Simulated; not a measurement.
# CdTe: stress in a strained cell

Aim: deform CdTe (equal xx and yy strain of -3 %) and compute stress, forces and field gradients with LAPW, PAW and all-electron datasets made for the crystal.

Program: an electronic-structure code. Level of theory: DFT PBEsol, scalar-relativistic. These are calculated values, not measurements.

### Step 1. Starting point

It takes space group P3_121 (No. 152, trigonal). The conventional cell has a = 4.625 Å, b = 4.625 Å, c = 10.500 Å, α = 90.00°, β = 90.00°, γ = 120.00°. Around Cd (site symmetry 2) lie 4 Te at 2.89 to 2.91 Å. Te (site symmetry 2) is surrounded by 4 Cd at 2.89 to 2.91 Å.

Structure file:

```cif
data_structure
_symmetry_space_group_name_H-M 'P3_121'
_symmetry_Int_Tables_number 152
_cell_length_a 4.6247
_cell_length_b 4.6247
_cell_length_c 10.5000
_cell_angle_alpha 90.000
_cell_angle_beta 90.000
_cell_angle_gamma 120.000
_cell_volume 194.48
loop_
_atom_site_label
_atom_site_type_symbol
_atom_site_symmetry_multiplicity
_atom_site_Wyckoff_symbol
_atom_site_fract_x
_atom_site_fract_y
_atom_site_fract_z
_atom_site_occupancy
Cd1 Cd 3 a 0.00000 0.49363 0.66667 1
Te1 Te 3 b 0.00000 0.49712 0.16667 1
```

The file gives the conventional cell by its symmetry; the runs use the cell typed in the input.

Atoms are numbered in the order of the input: Cd1, Cd2, Cd3, Te4, Te5, Te6.

### Step 2. The deformed structure

Space group P3_121 before, P3_121 after.

### Step 3. Full-potential LAPW

input.yaml reads:

```yaml
crystal:
  lattice:
    - [4.4859283918, 0.0, 0.0]
    - [-2.2429641959, 3.8849279468, 0.0]
    - [0.0, 0.0, 10.499976]
  atoms:
    - { symbol: Cd, position: [0.0, 0.493627, 0.6666666667] }
    - { symbol: Cd, position: [0.506373, 0.506373, 0.0] }
    - { symbol: Cd, position: [0.493627, 0.0, 0.3333333333] }
    - { symbol: Te, position: [0.0, 0.497123, 0.1666666667] }
    - { symbol: Te, position: [0.502877, 0.502877, 0.5] }
    - { symbol: Te, position: [0.497123, 0.0, 0.8333333333] }
kpoints:
  mp_grid: { grid: [9, 9, 4] }
  band_path:
    path:
      - [0.0, 0.0, 0.0]
      - [0.5, 0.0, 0.0]
      - [0.3333333333, 0.3333333333, 0.0]
      - [0.0, 0.0, 0.0]
      - [0.0, 0.0, 0.5]
      - [0.5, 0.0, 0.5]
      - [0.3333333333, 0.3333333333, 0.5]
      - [0.0, 0.0, 0.5]
      - [0.5, 0.0, 0.5]
    npoints: 5
scf:
  occupations: { method: fermi_dirac, width: 0.03 }
hamiltonian:
  xc: pbesol
  pseudopotentials: { kind: all_electron, lapw: { basis_error: 0.0005 } }
output:
  forces: true
  stress: true
  eigenvalues: true
```

Launch:

```sh
dft run input.yaml --threads 2 --pin off --max-ram 8192MiB --backend cpu --events-out ev --progress --plain --runs-dir out
```

Output, cut to the lines that bear on the results:

```text
LAPW: plane waves up to 8.338 Å⁻¹, error target 5.0e-4 eV per atom; small_component_spin mean_spin; Cd in spheres of 1.430 Å, 20 of its electrons in bands, Dirac shells []; Te in spheres of 1.409 Å, 24 of its electrons in bands, Dirac shells []
[...]
Pseudopotentials: kind: all_electron
Pseudopotential: Cd, LAPW, valence charge 20, Koelling and Harmon's equation, gaussian nucleus
Pseudopotential: Te, LAPW, valence charge 24, Koelling and Harmon's equation, gaussian nucleus
Functional definition: PBEsol
[...]
Crystal: 6 atoms, lattice volume = 182.988 Å³
Basis set: ecut = 264.8980615499225 eV, 1749 PW (Γ), exchange–correlation at level 2
Bands: 80, of which v1, the nominal top of the filled ones, is band 66 counted from 1 (65 counted from 0)
Symmetry: 6 space group operations
Space group: P3121 (ITA 152), of the structure as read, at distance tolerance 5.7e-5 Å
k-points: 43 of 324 (time reversal used)
[...]
SCF iter   1: F=—  HF=-1010915.619217 eV  |F-HF|=—  |Δ(HF+E_count)|=         —  Δρ=2.08e-2  dr2=1.73e0  ethr=1.31e-3  ⟨swp⟩=2.0  Hψ=21850  notcnv=0
[...]
the basis was enlarged: its passes take 380.5 KiB over the memory plan, 2 of 2 planned eigensolver slots
[...]
SCF iter   9: F=-1010914.844319 eV  HF=-1010914.844319 eV  |F-HF|=1.42e-8  |Δ(HF+E_count)|=   5.54e-8  Δρ=2.24e-6  dr2=1.52e-8  ethr=1.84e-10  ⟨swp⟩=3.0  Hψ=10168  notcnv=0
[...]
NSCF: frozen V_eff on 41 k-points
SCF converged after 9 iterations
Free energy (F): -1010914.844319 eV
[...]
E sigma→0 (E₀):  -1010914.844204 eV
Entropy (-TS):   -0.000229 eV (-0.038 meV/atom)
Fermi energy:    10.596479 eV
[...]
--- Forces (eV/Å), atoms counted from 1 ---
  atom   1  Cd    -0.00140974     0.00244174     0.00000000
  atom   2  Cd    -0.00140974    -0.00244174    -0.00000000
  atom   3  Cd     0.00281948     0.00000000    -0.00000000
  atom   4  Te     0.00147410    -0.00255322     0.00000000
  atom   5  Te     0.00147410     0.00255322     0.00000000
  atom   6  Te    -0.00294820     0.00000000     0.00000000
[...]
--- Stress (GPa, compression-positive) ---
       -0.073423      -0.000000       0.000000
       -0.000000      -0.073423      -0.000000
        0.000000      -0.000000      -1.032052
  P = ⅓ Tr σ = -0.3930 GPa (-3.930 kbar)
--- Band table (eV; the first three rows and the last of 43) ---
[...]
```

Run time: 3.5 min. Hardware: 2 threads of Arm Neoverse V2, shared host; peak memory 1.2 GiB.

In short: pressure -0.39 GPa; gap 0.06 eV, indirect from A to Γ.

### Step 4. Frozen-core PAW

input.yaml reads:

```yaml
crystal:
  lattice:
    - [4.4859283918, 0.0, 0.0]
    - [-2.2429641959, 3.8849279468, 0.0]
    - [0.0, 0.0, 10.499976]
  atoms:
    - { symbol: Cd, position: [0.0, 0.493627, 0.6666666667] }
    - { symbol: Cd, position: [0.506373, 0.506373, 0.0] }
    - { symbol: Cd, position: [0.493627, 0.0, 0.3333333333] }
    - { symbol: Te, position: [0.0, 0.497123, 0.1666666667] }
    - { symbol: Te, position: [0.502877, 0.502877, 0.5] }
    - { symbol: Te, position: [0.497123, 0.0, 0.8333333333] }
kpoints:
  mp_grid: { grid: [9, 9, 4] }
scf:
  occupations: { method: fermi_dirac, width: 0.03 }
hamiltonian:
  xc: pbesol
  pseudopotentials: { kind: paw }
output:
  forces: true
  stress: true
  eigenvalues: true
  efg: { contact_densities: true }
  write_density: true
  write_potential: true
  elf: true
  volumetric_format: npy
```

Launch:

```sh
dft run input.yaml --threads 2 --pin off --max-ram 8192MiB --backend cpu --events-out ev --progress --plain --runs-dir out
```

Output:

```text
Cd, Te: output.efg is read without spin–orbit coupling, which moves field gradients at and beside such atoms by some per cent and up to a factor of two; PAW files take it under magnetization.noncollinear and magnetization.spin_orbit
Engine: dft
Pseudopotentials: kind: paw
Pseudopotential: Cd, paw, valence charge 20, recommended cutoff 420 eV (normal)
Pseudopotential: Te, paw, valence charge 16, recommended cutoff 420 eV (normal)
Functional definition: PBEsol
  exchange = pbesol_x
  correlation = pbesol_c
Crystal: 6 atoms, lattice volume = 182.988 Å³
Basis set: ecut = 420 eV, 3617 PW (Γ), exchange–correlation on 60×60×144 points (8 copies of the dense FFT grid, shifted against one another)
Bands: 65, of which v1, the nominal top of the filled ones, is band 54 counted from 1 (53 counted from 0)
Symmetry: 6 space group operations
Space group: P3121 (ITA 152), of the structure as read, at distance tolerance 5.7e-5 Å
k-points: 43 of 324 (time reversal used)
Non-local potential: Cd, projectors of the file, l = 0: 3, l = 1: 2, l = 2: 2, l = 3: 1
Non-local potential: Te, projectors of the file, l = 0: 2, l = 1: 2, l = 2: 2, l = 3: 2
PAW form: soft (Blöchl's): semilocal exchange-correlation on the pseudo side does not see the compensation charge
PAW frozen core: Cd, regenerated for the run's functional, and the local potential with it (the file was generated under x = pbe(κ = 0.804, μ = 0.2195149727645171), c = pbe(β = 0.06672455060314922))
PAW frozen core: Te, regenerated for the run's functional, and the local potential with it (the file was generated under x = pbe(κ = 0.804, μ = 0.2195149727645171), c = pbe(β = 0.06672455060314922))
PAW one-centre angular grid: Cd, 590 points (default); XC on 64 Gauss nodes
PAW one-centre angular grid: Te, 590 points (default); XC on 64 Gauss nodes
Initial density: superposition of atomic densities (neutral atoms: chi_scale 0, normalization atom), corrected by the library's trained network
Initial wavefunctions: pseudopotential atomic-orbital guess
Functional: x = pbesol(κ = 0.804, μ = 0.12345679012345678), c = pbesol(β = 0.046)
SCF iter   1: F=—  HF=-45258.539437 eV  |F-HF|=—  |Δ(HF+E_count)|=         —  Δρ=3.88e-3  dr2=3.01e-2  ethr=1.77e-3  ⟨swp⟩=7.3  Hψ=10788  notcnv=0  defer=32
preconditioner: auto → Kerker (q_TF=auto, 2.499 Å⁻¹)  [metal: Δε(μ)=0.030 eV  Ē_g=11.070 eV  σ=0.030 eV  W_gap=0.25  n_scr=50 (ndim 8)  ℏωp=20.2 eV  f_vac=0.024  D(μ)=0.10/eV (n_scr^D=0)]
SCF iter   2: F=—  HF=-45258.531627 eV  |F-HF|=—  |Δ(HF+E_count)|=   7.81e-3  Δρ=1.89e-3  dr2=1.03e-2  ethr=2.79e-5  ⟨swp⟩=2.0  Hψ=4664  notcnv=0  defer=190
SCF iter   3: F=—  HF=-45258.529396 eV  |F-HF|=—  |Δ(HF+E_count)|=   2.23e-3  Δρ=5.20e-4  dr2=1.02e-3  ethr=9.52e-6  ⟨swp⟩=2.0  Hψ=3741  notcnv=0  defer=190
SCF iter   4: F=—  HF=-45258.529320 eV  |F-HF|=—  |Δ(HF+E_count)|=   7.60e-5  Δρ=1.77e-4  dr2=1.05e-4  ethr=9.43e-7  ⟨swp⟩=2.6  Hψ=4084  notcnv=0  defer=190
SCF iter   5: F=—  HF=-45258.529327 eV  |F-HF|=—  |Δ(HF+E_count)|=   7.53e-6  Δρ=7.43e-5  dr2=1.41e-5  ethr=9.73e-8  ⟨swp⟩=2.1  Hψ=4406  notcnv=0  defer=190
SCF iter   6: F=—  HF=-45258.529365 eV  |F-HF|=—  |Δ(HF+E_count)|=   3.75e-5  Δρ=2.83e-5  dr2=2.14e-6  ethr=1.31e-8  ⟨swp⟩=2.0  Hψ=3698  notcnv=0  defer=190
SCF iter   7: F=—  HF=-45258.529365 eV  |F-HF|=—  |Δ(HF+E_count)|=   6.14e-8  Δρ=7.99e-6  dr2=1.93e-7  ethr=1.98e-9  ⟨swp⟩=2.1  Hψ=3836  notcnv=0  defer=190
SCF iter   8: F=-45258.529365 eV  HF=-45258.529365 eV  |F-HF|=1.21e-9  |Δ(HF+E_count)|=  4.66e-10  Δρ=2.69e-6  dr2=2.52e-8  ethr=9.26e-11  ⟨swp⟩=14.7  Hψ=19259  notcnv=0
SCF 1 converged in 8 iterations: F = -45258.529365 eV  dr2 = 2.52e-8
SCF converged after 8 iterations
Free energy (F): -45258.529365 eV
Harris-Foulkes:  -45258.529365 eV  (|F-HF|=1.21e-9)
Internal energy: -45258.529137 eV  (E = F + TS)
E sigma→0 (E₀):  -45258.529251 eV
Entropy (-TS):   -0.000228 eV (-0.038 meV/atom)
Fermi energy:    9.073514 eV
--- Per-component energies (eV) ---
  E_band       = -2227.804733
  E_kinetic    = 2057.005559
  E_local      = -14807.103605  (includes V_loc(G=0)·N_el)
  E_nonlocal   = -813.510994
  E_hartree    = 7536.195873
  E_xc         = -895.696369
  E_vxc        = -974.653770  (∫ρ·V_xc dr)
  E_paw        = -25796.917573  (= ΣΔE_a)
  E_vpaw       = -2761.931278  (= ΣTr[D̂ρ^β])
  E_aug_tail   = -0.000495  (compensation charges beyond the density's cutoff)
  E_ewald      = -12540.651857
  E_core_change = 2.150325  (= ΣΔE_core)
  E_smearing   = -0.000228  (= −TS)
  E_closure    = 0.000000  (closes the sum)
  Σ components = -45258.529365   (vs F -45258.529365, Δ=0.00e0)
--- Forces (eV/Å), atoms counted from 1 ---
  atom   1  Cd    -0.00142531     0.00246871     0.00000000
  atom   2  Cd    -0.00142531    -0.00246871    -0.00000000
  atom   3  Cd     0.00285062    -0.00000000    -0.00000000
  atom   4  Te     0.00144155    -0.00249684     0.00000000
  atom   5  Te     0.00144155     0.00249684    -0.00000000
  atom   6  Te    -0.00288310     0.00000000    -0.00000000
  max |Σ_I F_I| component: 2.31e-17 eV/Å
--- Stress (GPa, compression-positive) ---
       -0.083109       0.000000       0.000000
       -0.000000      -0.083109       0.000000
        0.000000       0.000000      -1.044298
  P = ⅓ Tr σ = -0.4035 GPa (-4.035 kbar)
--- PAW observables at the nuclei: V_zz in 10²¹ V/m², potentials from the cell's mean, atoms counted from 1 ---
  atom   1  Cd V_zz =    +7.396653   η = 0.3564   by run symmetry: allowed
            electrostatic potential = -7705.674931 V   contact ρ = 1034394.936783 e/Å³
  atom   2  Cd V_zz =    +7.396653   η = 0.3564   by run symmetry: allowed
            electrostatic potential = -7705.674931 V   contact ρ = 1034394.936783 e/Å³
  atom   3  Cd V_zz =    +7.396653   η = 0.3564   by run symmetry: allowed
            electrostatic potential = -7705.674931 V   contact ρ = 1034394.936780 e/Å³
  atom   4  Te V_zz =   -14.101958   η = 0.3551   by run symmetry: allowed
            electrostatic potential = -8647.795616 V   contact ρ = 1466646.546401 e/Å³
  atom   5  Te V_zz =   -14.101958   η = 0.3551   by run symmetry: allowed
            electrostatic potential = -8647.795616 V   contact ρ = 1466646.546401 e/Å³
  atom   6  Te V_zz =   -14.101958   η = 0.3551   by run symmetry: allowed
            electrostatic potential = -8647.795616 V   contact ρ = 1466646.546400 e/Å³
--- Band table (eV; the first three rows and the last of 43) ---
  k-point 0: bands = ["-93.2816", "-93.2815", "-93.2815", "-54.3831", "-54.3831", "-54.3831", "-54.3736", "-54.3735", "-54.3735", "-54.3672", "-54.3672", "-54.3669", "-27.2626", "-27.2626", "-27.2613", "-27.2525", "-27.2524", "-27.2524", "-27.2163", "-27.2163", "-27.2160", "-27.2027", "-27.2019", "-27.2019", "-27.1920", "-27.1911", "-27.1911", "-2.6749", "-2.0279", "-2.0279", "0.4111", "0.4111", "0.5701", "0.5718", "0.5718", "0.6298", "0.6586", "0.6802", "0.6862", "0.6862", "0.7004", "0.7004", "0.7550", "0.8447", "0.8447", "4.8042", "4.8042", "7.1571", "8.4447", "8.4447", "8.4772", "8.4772", "8.6214", "8.7708", "9.1012", "11.5211", "11.5211", "13.2182", "13.2182", "13.8661", "13.8661", "14.9779", "15.2734", "15.4515", "15.4884"]
  k-point 1: bands = ["-93.2816", "-93.2815", "-93.2815", "-54.3831", "-54.3831", "-54.3831", "-54.3736", "-54.3735", "-54.3735", "-54.3673", "-54.3671", "-54.3670", "-27.2629", "-27.2621", "-27.2614", "-27.2525", "-27.2524", "-27.2523", "-27.2163", "-27.2162", "-27.2160", "-27.2026", "-27.2022", "-27.2017", "-27.1919", "-27.1914", "-27.1909", "-2.6240", "-2.2649", "-1.8366", "0.3630", "0.4798", "0.5525", "0.5719", "0.5840", "0.6084", "0.6615", "0.6723", "0.6773", "0.6778", "0.6924", "0.7301", "0.7606", "0.8029", "0.9048", "4.1706", "5.6960", "7.2588", "7.8311", "7.9814", "8.4401", "8.4880", "8.5996", "8.8798", "9.9519", "11.2873", "11.5883", "12.8804", "13.6572", "13.7743", "14.4226", "14.5606", "14.9820", "15.1517", "15.2807"]
  k-point 2: bands = ["-93.2815", "-93.2815", "-93.2815", "-54.3831", "-54.3831", "-54.3831", "-54.3735", "-54.3735", "-54.3735", "-54.3673", "-54.3670", "-54.3670", "-27.2630", "-27.2617", "-27.2617", "-27.2525", "-27.2525", "-27.2523", "-27.2164", "-27.2161", "-27.2161", "-27.2024", "-27.2024", "-27.2017", "-27.1917", "-27.1917", "-27.1908", "-2.4791", "-2.4791", "-1.7621", "0.3458", "0.5439", "0.5524", "0.5524", "0.5787", "0.5787", "0.6686", "0.6686", "0.6703", "0.6703", "0.6946", "0.7405", "0.7767", "0.7767", "0.9393", "3.9336", "6.7337", "6.7337", "7.5506", "7.5506", "8.4389", "8.5444", "8.5444", "9.0450", "10.7631", "10.7631", "11.5983", "12.7681", "13.8468", "13.9426", "14.4940", "14.4940", "15.0782", "15.0782", "15.2454"]
  k-point 42: bands = ["-93.2815", "-93.2815", "-93.2815", "-54.3831", "-54.3831", "-54.3831", "-54.3736", "-54.3736", "-54.3736", "-54.3671", "-54.3671", "-54.3670", "-27.2628", "-27.2628", "-27.2615", "-27.2519", "-27.2519", "-27.2518", "-27.2157", "-27.2156", "-27.2156", "-27.2027", "-27.2022", "-27.2022", "-27.1911", "-27.1908", "-27.1908", "-1.9010", "-1.9010", "-1.8762", "0.4114", "0.5998", "0.5998", "0.6249", "0.6249", "0.6258", "0.6511", "0.7116", "0.7116", "0.7330", "0.7330", "0.7441", "1.0195", "1.2164", "1.2164", "4.0821", "5.0652", "5.0652", "6.1594", "6.1594", "6.3472", "6.3472", "7.3217", "8.2211", "11.4221", "11.4221", "11.5235", "12.7117", "13.3954", "13.3954", "14.1988", "15.1919", "15.3488", "15.3488", "16.6057"]
```

Run time: 38 s. Hardware: 2 threads of Arm Neoverse V2, shared host; peak memory 0.68 GiB.

In short: pressure -0.40 GPa; Vzz Cd1 7.40 (η = 0.36), Te4 -14.10 (η = 0.36) (10²¹ V/m²).

Density in a lattice plane of the grid's cell (edges 4.49 and 10.50 Å, at 0.494 of the third edge), which holds Cd and Te.

Ten even steps from '0' (0.03 e/Å³) to '9' (24.38 e/Å³):
```
0000131000
0000000000
0000000000
0000000000
0000000000
6200000002
8300000003
1000000000
0000020000
0000362000
0000020000
0000000000
0000000000
0000000000
0000000000
4100000001
6200000002
0000000000
0000131000
0000494000
```
Columns run along the first of these edges and rows up along the second, over one cell in 10 and 20 even steps from the bottom left corner. Atoms in the plane (fractional): Cd at (1.00, 0.67), Cd at (0.51, 0.00), Te at (1.00, 0.17), Te at (0.50, 0.50).

ELF in the same plane.

Ten even steps from ' ' (0.03) to '@' (0.89):
```
    ..::==**==::..  
    ......::......  
    ..............  
........      ......
--::....      ....::
##++::..      ..::++
@@**::::======::::**
==--::****++**++..--
....++**--..--**++..
  ::**++    ..++**::
  ..++++--..--++++..
    ::****++****::  
....  ..--==--..  ..
**++--        ..--++
++++**--      ==**++
  ::++**::  ::**++::
  ..++**::..::**++  
--++**--..::..==**==
****==..==**==..==**
--::..--**@@**--..::
```
Columns run along the first of these edges and rows up along the second, over one cell in 10 and 20 even steps from the bottom left corner. Atoms in the plane (fractional): Cd at (1.00, 0.67), Cd at (0.51, 0.00), Te at (1.00, 0.17), Te at (0.50, 0.50).

Both are smooth fields of the valence electrons: close to the nuclei they are not physical.

Maxima of ELF outside the ion cores: 0.73 beside Te, off the lines to its neighbours, 1.3 Å from Te.

[end of part 1 of 2]
